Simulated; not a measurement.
# SiC: a frozen normal mode

This session takes SiC and sets out to trace the energy along mode 20.

Program: an electronic-structure code. Level of theory: DFT r2SCAN, scalar-relativistic, plane waves, PAW. These are calculated values, not measurements.

1 further run of the same task is left out (set aside as unsound or not needed). Runs told in other sessions of the task aren't counted.

## 1. The structure to begin with

It takes space group P6_3mc (No. 186, hexagonal). The conventional cell has a = 3.078 Å, b = 3.078 Å, c = 10.077 Å, α = 90.00°, β = 90.00°, γ = 120.00°. Around Si (site symmetry 3m) lie 4 C at 1.89 Å. Si (site symmetry 3m) has 4 C at 1.88 to 1.89 Å in its first shell of neighbours. C (site symmetry 3m) has 4 Si at 1.88 to 1.89 Å in its first shell of neighbours. Around C (site symmetry 3m) lie 4 Si at 1.89 Å.

Coordinates:

```cif
data_structure
_symmetry_space_group_name_H-M 'P 1'
_symmetry_Int_Tables_number 1
_cell_length_a 3.0776
_cell_length_b 3.0776
_cell_length_c 10.0768
_cell_angle_alpha 90.000
_cell_angle_beta 90.000
_cell_angle_gamma 120.000
_cell_volume 82.65
loop_
_atom_site_label
_atom_site_type_symbol
_atom_site_fract_x
_atom_site_fract_y
_atom_site_fract_z
_atom_site_occupancy
Si1 Si 0.66667 0.33333 0.93784 1
Si2 Si 0.33333 0.66667 0.43784 1
Si3 Si 0.00000 0.00000 0.68789 1
Si4 Si 0.00000 0.00000 0.18789 1
C1 C 0.66667 0.33333 0.74980 1
C2 C 0.33333 0.66667 0.24980 1
C3 C 0.00000 0.00000 0.50046 1
C4 C 0.00000 0.00000 0.00046 1
```

It goes back to an entry of the Materials Project.

It is the result of an earlier relaxation at this level (volume 10.33 Å³/atom; gap on the mesh: 2.60 eV).

## 2. Zero of energy

The reference gives a free energy of -3565.3359 eV, pressure 0.00 GPa, largest force 0.000 eV/Å and gap on the mesh 2.60 eV. It was computed beforehand with the settings of the runs below.

## 3. Next: a frozen normal mode

Mode 20 of the phonon run on this cell, counted from the lowest, is frozen in: each atom moves by x times its row below, so x is the largest displacement.

```
atom      ux      uy     uz
 Si1  -0.301  -0.301  0.000
 Si2  -0.301  -0.301  0.000
 Si3  -0.294  -0.294  0.000
 Si4  -0.294  -0.294  0.000
  C5   0.683   0.683  0.000
  C6   0.683   0.683  0.000
  C7   0.707   0.707  0.000
  C8   0.707   0.707  0.000
```

## 4. Point x = -0.120 Å

Input file input.yaml:

```yaml
crystal:
  lattice:
    - [3.0775593349, 0.0, 0.0]
    - [-1.5387796674, 2.6652445657, 0.0]
    - [0.0, 0.0, 10.076769142]
  atoms:
    - { symbol: Si, position: [0.6851649855, 0.3468750426, 0.9378376197] }
    - { symbol: Si, position: [0.3518316522, 0.6802083759, 0.4378376197] }
    - { symbol: Si, position: [0.0180784002, 0.0132343074, 0.6878931817] }
    - { symbol: Si, position: [0.0180784002, 0.0132343074, 0.1878931817] }
    - { symbol: C, position: [0.6246301578, 0.3025604731, 0.7498040034] }
    - { symbol: C, position: [0.2912968245, 0.6358938064, 0.2498040034] }
    - { symbol: C, position: [-0.0434898548, -0.0318367833, 0.5004641952] }
    - { symbol: C, position: [-0.0434898548, -0.0318367833, 0.0004641952] }
basis:
  ecutwfc: 500
kpoints:
  mp_grid: { grid: [12, 12, 4] }
hamiltonian:
  xc: r2scan
scf:
  occupations: { method: gaussian, width: 0.05 }
output:
  forces: true
  stress: true
  eigenvalues: true
```

Started as:

```
$ dft run input.yaml --threads 2 --pin off --max-ram 5120MiB --backend cpu --events-out ev --progress --plain --runs-dir out
```

The log of the run (excerpt; [...] marks lines left out):

```text
Warning: RAYON_NUM_THREADS=2 ignored (pool sized by the plan → 2); use --threads N
[...]
Pseudopotentials: kind: paw
Pseudopotential: Si, paw, valence charge 4, recommended cutoff 500 eV (meta_gga), Si.paw
Pseudopotential: C, paw, valence charge 4, recommended cutoff 500 eV (meta_gga), C.paw
Functional definition: r2SCAN
[...]
Crystal: 8 atoms, lattice volume = 82.654 Å³
Basis set: ecut = 500 eV, 2137 PW (Γ), exchange–correlation on 96×96×300 points (64 copies of the dense FFT grid, shifted against one another)
Bands: 24, of which v1, the nominal top of the filled ones, is band 16 counted from 1 (15 counted from 0)
Symmetry: 1 space group operations
Space group: P1 (ITA 1), of the structure as read, at distance tolerance 4.4e-5 Å
k-points: 292 of 576 (time reversal used)
[...]
SCF iter   1: F=—  HF=-3564.026033 eV  |F-HF|=—  |Δ(HF+E_count)|=         —  Δρ=5.95e-3  dr2=2.01e-2  dr2_τ=8.07e-1  ethr=1.77e-3  ⟨swp⟩=6.5  Hψ=40502  notcnv=0  defer=34
[...]
SCF iter   9: F=-3564.197192 eV  HF=-3564.197192 eV  |F-HF|=1.43e-9  |Δ(HF+E_count)|=   3.19e-8  Δρ=3.92e-6  dr2=1.10e-8  dr2_τ=4.68e-10  ethr=3.13e-10  ⟨swp⟩=9.3  Hψ=29199  notcnv=0
[...]
SCF converged after 9 iterations
Free energy (F): -3564.197192 eV
[...]
E sigma→0 (E₀):  -3564.197192 eV
Fermi energy:    10.985063 eV
[...]
--- Forces (eV/Å), atoms counted from 1 ---
  atom   1  Si    -1.64061633    -2.43864469    -0.53674496
  atom   2  Si    -3.25156467    -2.44678913    -0.66988128
  atom   3  Si    -3.20194315    -2.38888239    -0.62331778
  atom   4  Si    -1.57529133    -2.38239091    -0.49205739
  atom   5  C      3.17220895     2.37546819     0.63028078
  atom   6  C      1.57708251     2.36783654     0.49665379
  atom   7  C      3.30985409     2.46016532     0.67047920
  atom   8  C      1.61024337     2.45320783     0.52454008
[...]
--- Stress (GPa, compression-positive) ---
        5.118823       2.084231       4.953883
        2.084233       4.863907       4.937459
        4.953890       4.937459       0.722572
  P = ⅓ Tr σ = 3.5684 GPa (35.684 kbar)
--- Band table (eV; the first three rows and the last of 292) ---
  k-point 0: bands = ["-6.8442", "-5.6330", "-5.5907", "-3.2414", "0.5426", "4.8217", "4.8681", "7.7732", "7.8447", "8.2158", "8.3189", "9.2106", "9.2231", "9.2902", "9.7848", "10.0292", "14.9138", "15.5044", "16.1080", "16.1887", "16.5335", "16.6480", "16.9083"]
[...]
```

It took 50 s on 2 threads of Intel Xeon Platinum 8375C at 2.90GHz (Ice Lake), shared host; peak memory 0.97 GiB.

## 5. At x = 0.090 Å

Input file input.yaml:

```yaml
crystal:
  lattice:
    - [3.0775593349, 0.0, 0.0]
    - [-1.5387796674, 2.6652445657, 0.0]
    - [0.0, 0.0, 10.076769142]
  atoms:
    - { symbol: Si, position: [0.6527929275, 0.3231770514, 0.9378376197] }
    - { symbol: Si, position: [0.3194595942, 0.6565103847, 0.4378376197] }
    - { symbol: Si, position: [-0.0135588001, -0.0099257306, 0.6878931817] }
    - { symbol: Si, position: [-0.0135588001, -0.0099257306, 0.1878931817] }
    - { symbol: C, position: [0.6981940483, 0.3564129785, 0.7498040034] }
    - { symbol: C, position: [0.364860715, 0.6897463118, 0.2498040034] }
    - { symbol: C, position: [0.0326173911, 0.0238775875, 0.5004641952] }
    - { symbol: C, position: [0.0326173911, 0.0238775875, 0.0004641952] }
basis:
  ecutwfc: 500
kpoints:
  mp_grid: { grid: [12, 12, 4] }
hamiltonian:
  xc: r2scan
scf:
  occupations: { method: gaussian, width: 0.05 }
output:
  forces: true
  stress: true
  eigenvalues: true
```

Started as:

```
$ dft run input.yaml --threads 2 --pin off --max-ram 5120MiB --backend cpu --events-out ev --progress --plain --runs-dir out
```

The log of the run (excerpt; [...] marks lines left out):

```text
[...]
SCF converged after 9 iterations
Free energy (F): -3564.698458 eV
[...]
E sigma→0 (E₀):  -3564.698458 eV
Fermi energy:    10.932730 eV
[...]
--- Forces (eV/Å), atoms counted from 1 ---
  atom   1  Si     2.26480256     1.81636918    -0.36537696
  atom   2  Si     1.36697170     1.81380740    -0.30988510
  atom   3  Si     1.31903151     1.77177458    -0.28466350
  atom   4  Si     2.22796193     1.77380646    -0.33947856
  atom   5  C     -1.31789613    -1.76139238     0.28740705
  atom   6  C     -2.20870191    -1.76378065     0.34328098
  atom   7  C     -1.35143009    -1.82419838     0.30384858
  atom   8  C     -2.30073619    -1.82637371     0.36481479
[...]
--- Stress (GPa, compression-positive) ---
        2.840308       1.172448      -3.603557
        1.172450       2.759369      -3.599662
       -3.603560      -3.599661       0.371855
  P = ⅓ Tr σ = 1.9905 GPa (19.905 kbar)
--- Band table (eV; the first three rows and the last of 292) ---
  k-point 0: bands = ["-6.8348", "-5.6208", "-5.5801", "-3.2201", "0.5425", "4.8469", "4.8941", "7.9189", "7.9582", "8.3905", "8.4490", "9.0939", "9.1365", "9.2235", "9.6724", "9.8771", "14.9949", "15.5854", "16.2096", "16.2431", "16.6695", "16.7318", "16.9506"]
[...]
```

Run time: 47 s. Hardware: 2 threads of Intel Xeon Platinum 8375C at 2.90GHz (Ice Lake), shared host; peak memory 0.98 GiB.

## 6. x = -0.060 Å

Input file input.yaml:

```yaml
crystal:
  lattice:
    - [3.0775593349, 0.0, 0.0]
    - [-1.5387796674, 2.6652445657, 0.0]
    - [0.0, 0.0, 10.076769142]
  atoms:
    - { symbol: Si, position: [0.6759158261, 0.340104188, 0.9378376197] }
    - { symbol: Si, position: [0.3425824928, 0.6734375213, 0.4378376197] }
    - { symbol: Si, position: [0.0090392001, 0.0066171537, 0.6878931817] }
    - { symbol: Si, position: [0.0090392001, 0.0066171537, 0.1878931817] }
    - { symbol: C, position: [0.6456484122, 0.3179469032, 0.7498040034] }
    - { symbol: C, position: [0.3123150789, 0.6512802365, 0.2498040034] }
    - { symbol: C, position: [-0.0217449274, -0.0159183917, 0.5004641952] }
    - { symbol: C, position: [-0.0217449274, -0.0159183917, 0.0004641952] }
basis:
  ecutwfc: 500
kpoints:
  mp_grid: { grid: [12, 12, 4] }
hamiltonian:
  xc: r2scan
scf:
  occupations: { method: gaussian, width: 0.05 }
output:
  forces: true
  stress: true
  eigenvalues: true
```

Started as:

```
$ dft run input.yaml --threads 2 --pin off --max-ram 5120MiB --backend cpu --events-out ev --progress --plain --runs-dir out
```

The log of the run (excerpt; [...] marks lines left out):

```text
[...]
SCF converged after 9 iterations
Free energy (F): -3565.053545 eV
[...]
E sigma→0 (E₀):  -3565.053545 eV
Fermi energy:    10.870107 eV
[...]
--- Forces (eV/Å), atoms counted from 1 ---
  atom   1  Si    -1.00382136    -1.20167119    -0.14151081
  atom   2  Si    -1.40023801    -1.20217775    -0.15773094
  atom   3  Si    -1.37511150    -1.17417943    -0.14625563
  atom   4  Si    -0.97303510    -1.17378010    -0.13015054
  atom   5  C      1.36437028     1.16755965     0.14798300
  atom   6  C      0.97046202     1.16707996     0.13145994
  atom   7  C      1.41859781     1.20880007     0.15700863
  atom   8  C      0.99878338     1.20836807     0.13916878
[...]
--- Stress (GPa, compression-positive) ---
        1.252728       0.521066       2.350928
        0.521067       1.236673       2.350411
        2.350927       2.350408       0.148416
  P = ⅓ Tr σ = 0.8793 GPa (8.793 kbar)
--- Band table (eV; the first three rows and the last of 292) ---
  k-point 0: bands = ["-6.8280", "-5.6119", "-5.5723", "-3.2046", "0.5425", "4.8651", "4.9128", "8.0536", "8.0712", "8.5418", "8.5673", "8.9734", "8.9946", "9.2527", "9.5655", "9.7192", "15.0533", "15.6450", "16.2808", "16.2857", "16.7958", "16.8210", "16.9818"]
[...]
```

It took 53 s on 2 threads of Intel Xeon Platinum 8375C at 2.90GHz (Ice Lake), shared host; peak memory 0.96 GiB.

## 7. x = 0.030 Å

Input file input.yaml:

```yaml
crystal:
  lattice:
    - [3.0775593349, 0.0, 0.0]
    - [-1.5387796674, 2.6652445657, 0.0]
    - [0.0, 0.0, 10.076769142]
  atoms:
    - { symbol: Si, position: [0.662042087, 0.329947906, 0.9378376197] }
    - { symbol: Si, position: [0.3287087536, 0.6632812394, 0.4378376197] }
    - { symbol: Si, position: [-0.0045196, -0.0033085769, 0.6878931817] }
    - { symbol: Si, position: [-0.0045196, -0.0033085769, 0.1878931817] }
    - { symbol: C, position: [0.6771757939, 0.3410265484, 0.7498040034] }
    - { symbol: C, position: [0.3438424605, 0.6743598817, 0.2498040034] }
    - { symbol: C, position: [0.0108724637, 0.0079591958, 0.5004641952] }
    - { symbol: C, position: [0.0108724637, 0.0079591958, 0.0004641952] }
basis:
  ecutwfc: 500
kpoints:
  mp_grid: { grid: [12, 12, 4] }
hamiltonian:
  xc: r2scan
scf:
  occupations: { method: gaussian, width: 0.05 }
output:
  forces: true
  stress: true
  eigenvalues: true
  write_density: true
  write_potential: true
  elf: true
  volumetric_format: npy
```

Started as:

```
$ dft run input.yaml --threads 2 --pin off --max-ram 5120MiB --backend cpu --events-out ev --progress --plain --runs-dir out
```

The log of the run:

```text
Warning: RAYON_NUM_THREADS=2 ignored (pool sized by the plan → 2); use --threads N
Engine: dft, x86_64-unknown-linux-gnu
Pseudopotentials: kind: paw
Pseudopotential: Si, paw, valence charge 4, recommended cutoff 500 eV (meta_gga), Si.paw
Pseudopotential: C, paw, valence charge 4, recommended cutoff 500 eV (meta_gga), C.paw
Functional definition: r2SCAN
  parameter k0 = 0.174
  parameter k1 = 0.065
  parameter a1 = 4.9479
  exchange = r2scan_x(k0 = k0, k1 = k1, a1 = a1)
  correlation = r2scan_c
Crystal: 8 atoms, lattice volume = 82.654 Å³
Basis set: ecut = 500 eV, 2137 PW (Γ), exchange–correlation on 96×96×300 points (64 copies of the dense FFT grid, shifted against one another)
Bands: 24, of which v1, the nominal top of the filled ones, is band 16 counted from 1 (15 counted from 0)
Symmetry: 1 space group operations
Space group: P1 (ITA 1), of the structure as read, at distance tolerance 4.4e-5 Å
k-points: 292 of 576 (time reversal used)
Non-local potential: Si, projectors of the file, l = 0: 2, l = 1: 2, l = 2: 2
Non-local potential: C, projectors of the file, l = 0: 2, l = 1: 2, l = 2: 1
PAW form: soft (Blöchl's): semilocal exchange-correlation on the pseudo side does not see the compensation charge
PAW frozen core: Si, regenerated for the run's functional (the file was generated under x = pbe(κ = 0.804, μ = 0.2195149727645171), c = pbe(β = 0.06672455060314922))
PAW frozen core: C, regenerated for the run's functional (the file was generated under x = pbe(κ = 0.804, μ = 0.2195149727645171), c = pbe(β = 0.06672455060314922))
PAW one-centre angular grid: Si, 302 points (default); XC on 160 Gauss nodes
PAW one-centre angular grid: C, 302 points (default); XC on 239 of its mesh's 2573 points in the sphere
Initial density: superposition of atomic densities (neutral atoms: chi_scale 0, normalization atom), corrected by the library's trained network
Initial wavefunctions: pseudopotential atomic-orbital guess
Functional: x = r2scan, c = r2scan; τ floored in thin density (d = 2e-4 eV/Å³)
SCF iter   1: F=—  HF=-3565.088243 eV  |F-HF|=—  |Δ(HF+E_count)|=         —  Δρ=5.82e-3  dr2=1.84e-2  dr2_τ=7.79e-1  ethr=1.77e-3  ⟨swp⟩=6.5  Hψ=40315  notcnv=0  defer=25
preconditioner: auto → none  [insulator: Δε(μ)=2.420 eV  Ē_g=12.783 eV  σ=0.050 eV  W_gap=1.00  n_scr=6 (ndim 8)  ℏωp=23.1 eV  f_vac=0.000  D(μ)=0.00/eV (n_scr^D=0)  ε∞_Penn≈4.3]
SCF iter   2: F=—  HF=-3565.265569 eV  |F-HF|=—  |Δ(HF+E_count)|=   1.77e-1  Δρ=4.03e-3  dr2=7.34e-3  dr2_τ=1.41e-4  ethr=5.76e-5  ⟨swp⟩=2.0  Hψ=15484  notcnv=0  defer=868
SCF iter   3: F=—  HF=-3565.265692 eV  |F-HF|=—  |Δ(HF+E_count)|=   1.23e-4  Δρ=1.48e-3  dr2=2.19e-3  dr2_τ=9.60e-5  ethr=2.29e-5  ⟨swp⟩=2.0  Hψ=12174  notcnv=0  defer=868
SCF iter   4: F=—  HF=-3565.265442 eV  |F-HF|=—  |Δ(HF+E_count)|=   2.50e-4  Δρ=3.98e-4  dr2=1.44e-4  dr2_τ=2.11e-5  ethr=6.84e-6  ⟨swp⟩=2.1  Hψ=10100  notcnv=0  defer=868
SCF iter   5: F=—  HF=-3565.265429 eV  |F-HF|=—  |Δ(HF+E_count)|=   1.25e-5  Δρ=9.09e-5  dr2=1.23e-5  dr2_τ=6.33e-7  ethr=4.51e-7  ⟨swp⟩=2.2  Hψ=9825  notcnv=0  defer=868
SCF iter   6: F=—  HF=-3565.265429 eV  |F-HF|=—  |Δ(HF+E_count)|=   1.72e-7  Δρ=5.52e-5  dr2=6.80e-6  dr2_τ=1.39e-7  ethr=3.84e-8  ⟨swp⟩=2.4  Hψ=10320  notcnv=0  defer=868
SCF iter   7: F=—  HF=-3565.265428 eV  |F-HF|=—  |Δ(HF+E_count)|=   6.84e-7  Δρ=3.42e-5  dr2=1.40e-6  dr2_τ=1.34e-8  ethr=2.13e-8  ⟨swp⟩=2.1  Hψ=7277  notcnv=0  defer=868
SCF iter   8: F=—  HF=-3565.265428 eV  |F-HF|=—  |Δ(HF+E_count)|=   2.46e-8  Δρ=1.62e-5  dr2=1.98e-7  dr2_τ=1.93e-9  ethr=4.37e-9  ⟨swp⟩=2.6  Hψ=8680  notcnv=0  defer=868
SCF iter   9: F=-3565.265428 eV  HF=-3565.265428 eV  |F-HF|=2.02e-9  |Δ(HF+E_count)|=   3.54e-8  Δρ=4.71e-6  dr2=1.37e-8  dr2_τ=1.96e-10  ethr=3.13e-10  ⟨swp⟩=13.8  Hψ=47677  notcnv=0
SCF 1 converged in 9 iterations: F = -3565.265428 eV  dr2 = 1.37e-8
SCF converged after 9 iterations
Free energy (F): -3565.265428 eV
Harris-Foulkes:  -3565.265428 eV  (|F-HF|=2.02e-9)
Internal energy: -3565.265428 eV  (E = F + TS)
E sigma→0 (E₀):  -3565.265428 eV
Fermi energy:    10.802496 eV
--- Per-component energies (eV) ---
  E_band       = 102.285114
  E_kinetic    = 544.362573
  E_local      = -416.136663  (includes V_loc(G=0)·N_el)
  E_nonlocal   = 201.500960
  E_hartree    = 130.763493
  E_xc         = -405.519380
  E_vxc        = -474.687808  (∫ρ·V_xc dr)
  E_paw        = -2481.166633  (= ΣΔE_a)
  E_vpaw       = -36.569160  (= ΣTr[D̂ρ^β])
  E_aug_tail   = 0.000033  (compensation charges beyond the density's cutoff)
  E_vtau       = 22.286670  (kinetic-family band-sum trace: ∫τ·v_τ [+ j·A + Jᵃ·Aᵃ] dr)
  E_ewald      = -1138.664985
  E_core_change = -0.404827  (= ΣΔE_core)
  E_smearing   = -0.000000  (= −TS)
  E_closure    = -0.000000  (closes the sum)
  Σ components = -3565.265428   (vs F -3565.265428, Δ=0.00e0)
--- Forces (eV/Å), atoms counted from 1 ---
  atom   1  Si     0.64786787     0.59852436    -0.03849079
  atom   2  Si     0.54915599     0.59849223    -0.03647978
  atom   3  Si     0.53449955     0.58460196    -0.03345784
  atom   4  Si     0.63473570     0.58462587    -0.03551662
  atom   5  C     -0.53224161    -0.58131286     0.03391266
  atom   6  C     -0.63042205    -0.58135092     0.03601376
  atom   7  C     -0.54947714    -0.60178013     0.03586584
  atom   8  C     -0.65412142    -0.60181250     0.03814368
  max |Σ_I F_I| component: 1.20e-5 eV/Å
--- Stress (GPa, compression-positive) ---
        0.316297       0.130252      -1.160384
        0.130252       0.315291      -1.160364
       -1.160382      -1.160362       0.025317
  P = ⅓ Tr σ = 0.2190 GPa (2.190 kbar)
--- Band table (eV; the first three rows and the last of 292) ---
  k-point 0: bands = ["-6.8237", "-5.6065", "-5.5676", "-3.1952", "0.5425", "4.8761", "4.9240", "8.1597", "8.1644", "8.6486", "8.6550", "8.8770", "8.8831", "9.3151", "9.4823", "9.5650", "15.0885", "15.6815", "16.3028", "16.3322", "16.8987", "16.9039", "16.9906", "16.9952"]
  k-point 1: bands = ["-6.7444", "-6.1191", "-4.9323", "-3.5175", "0.9943", "3.4150", "6.4144", "8.1889", "8.1934", "8.5280", "8.5334", "8.9175", "9.0187", "9.0290", "9.4329", "9.4610", "15.1442", "15.5298", "16.5177", "16.5870", "16.9350", "16.9410", "17.0269", "17.0316"]
  k-point 2: bands = ["-6.5080", "-6.5080", "-4.2015", "-4.2014", "2.0618", "2.0619", "7.8287", "7.8308", "8.2333", "8.2373", "8.4319", "8.4367", "9.1511", "9.1605", "9.3540", "9.3623", "15.3025", "15.3027", "16.7849", "16.7873", "16.9775", "16.9835", "17.0726", "17.0744"]
  k-point 291: bands = ["-3.1566", "-3.1398", "-2.1140", "-2.1060", "1.0630", "1.1057", "1.8033", "1.8248", "5.4560", "5.4848", "6.2882", "6.3218", "6.8510", "6.8621", "7.8241", "7.8664", "12.4714", "12.4893", "14.1075", "14.1372", "16.1092", "16.1104", "17.2537", "17.3075"]
```

Wall time 66 s (2 threads of Intel Xeon Platinum 8375C at 2.90GHz (Ice Lake), shared host); peak memory 0.97 GiB.

Density in a lattice plane of the grid's cell (edges 3.08 and 10.08 Å, at 0.008 of the third edge), which holds Si and C.

Ten even steps from '0' (0.06 e/Å³) to '9' (1.73 e/Å³):
```
76421136
11110111
00000000
00011110
11222221
00222221
11100011
43100013
96200026
99521149
76321136
11110011
00000000
00011110
11222221
00222220
11100011
43100013
96200026
99521149
```
Columns run along the first of these edges and rows up along the second, over one cell in 8 and 20 even steps from the bottom left corner. Atoms in the plane (fractional): Si at (1.00, 0.69), Si at (1.00, 0.19), C at (0.01, 0.50), C at (0.01, 0.00).

ELF in the same plane.

Values, 12 rows by 6 columns:
```
0.62 0.69 0.60 0.24 0.56 0.68
0.05 0.10 0.31 0.51 0.34 0.11
0.14 0.55 0.75 0.67 0.76 0.59
0.26 0.20 0.57 0.52 0.59 0.22
0.92 0.82 0.35 0.05 0.30 0.80
0.03 0.63 0.75 0.31 0.71 0.69
0.62 0.68 0.57 0.24 0.54 0.67
0.05 0.09 0.29 0.49 0.31 0.09
0.14 0.54 0.74 0.67 0.75 0.57
0.31 0.21 0.55 0.49 0.57 0.22
0.92 0.82 0.35 0.05 0.30 0.80
0.01 0.63 0.77 0.33 0.73 0.69
```
Columns run along the first of these edges and rows up along the second, over one cell in 6 and 12 even steps from the bottom left corner. Atoms in the plane (fractional): Si at (1.00, 0.69), Si at (1.00, 0.19), C at (0.01, 0.50), C at (0.01, 0.00).

Both are smooth fields of the valence electrons: close to the nuclei they are not physical.

Outside the cores ELF peaks at 0.94 on the Si–C line, 0.9 Å from Si.

## 8. At x = 0.105 Å

Input file input.yaml:

```yaml
crystal:
  lattice:
    - [3.0775593349, 0.0, 0.0]
    - [-1.5387796674, 2.6652445657, 0.0]
    - [0.0, 0.0, 10.076769142]
  atoms:
    - { symbol: Si, position: [0.6504806377, 0.3214843377, 0.9378376197] }
    - { symbol: Si, position: [0.3171473043, 0.6548176711, 0.4378376197] }
    - { symbol: Si, position: [-0.0158186001, -0.011580019, 0.6878931817] }
    - { symbol: Si, position: [-0.0158186001, -0.011580019, 0.1878931817] }
    - { symbol: C, position: [0.7034486119, 0.360259586, 0.7498040034] }
    - { symbol: C, position: [0.3701152786, 0.6935929194, 0.2498040034] }
    - { symbol: C, position: [0.0380536229, 0.0278571854, 0.5004641952] }
    - { symbol: C, position: [0.0380536229, 0.0278571854, 0.0004641952] }
basis:
  ecutwfc: 500
kpoints:
  mp_grid: { grid: [12, 12, 4] }
hamiltonian:
  xc: r2scan
scf:
  occupations: { method: gaussian, width: 0.05 }
output:
  forces: true
  stress: true
  eigenvalues: true
```

Started as:

```
$ dft run input.yaml --threads 2 --pin off --max-ram 5120MiB --backend cpu --events-out ev --progress --plain --runs-dir out
```

The log of the run (excerpt; [...] marks lines left out):

```text
[...]
SCF converged after 9 iterations
Free energy (F): -3564.466333 eV
[...]
E sigma→0 (E₀):  -3564.466333 eV
Fermi energy:    10.960429 eV
[...]
--- Forces (eV/Å), atoms counted from 1 ---
  atom   1  Si     2.74218086     2.12918408    -0.50492562
  atom   2  Si     1.51488591     2.12442595    -0.41631092
  atom   3  Si     1.45822061     2.07528496    -0.38205514
  atom   4  Si     2.69918507     2.07906664    -0.46950372
  atom   5  C     -1.45837854    -2.06287551     0.38566714
  atom   6  C     -2.67491615    -2.06733968     0.47475461
  atom   7  C     -1.49240709    -2.13681813     0.40753118
  atom   8  C     -2.78874135    -2.14087969     0.50478421
[...]
--- Stress (GPa, compression-positive) ---
        3.890112       1.595825      -4.264077
        1.595826       3.740411      -4.255661
       -4.264082      -4.255660       0.529203
  P = ⅓ Tr σ = 2.7199 GPa (27.199 kbar)
--- Band table (eV; the first three rows and the last of 292) ---
  k-point 0: bands = ["-6.8392", "-5.6266", "-5.5851", "-3.2300", "0.5425", "4.8351", "4.8820", "7.8468", "7.9008", "8.3050", "8.3847", "9.1567", "9.2086", "9.2210", "9.7287", "9.9543", "14.9571", "15.5474", "16.1616", "16.2180", "16.6020", "16.6888", "16.9302"]
[...]
```

Run time: 51 s. Hardware: 2 threads of Intel Xeon Platinum 8375C at 2.90GHz (Ice Lake), shared host; peak memory 0.97 GiB.

[end of part 1 of 2]
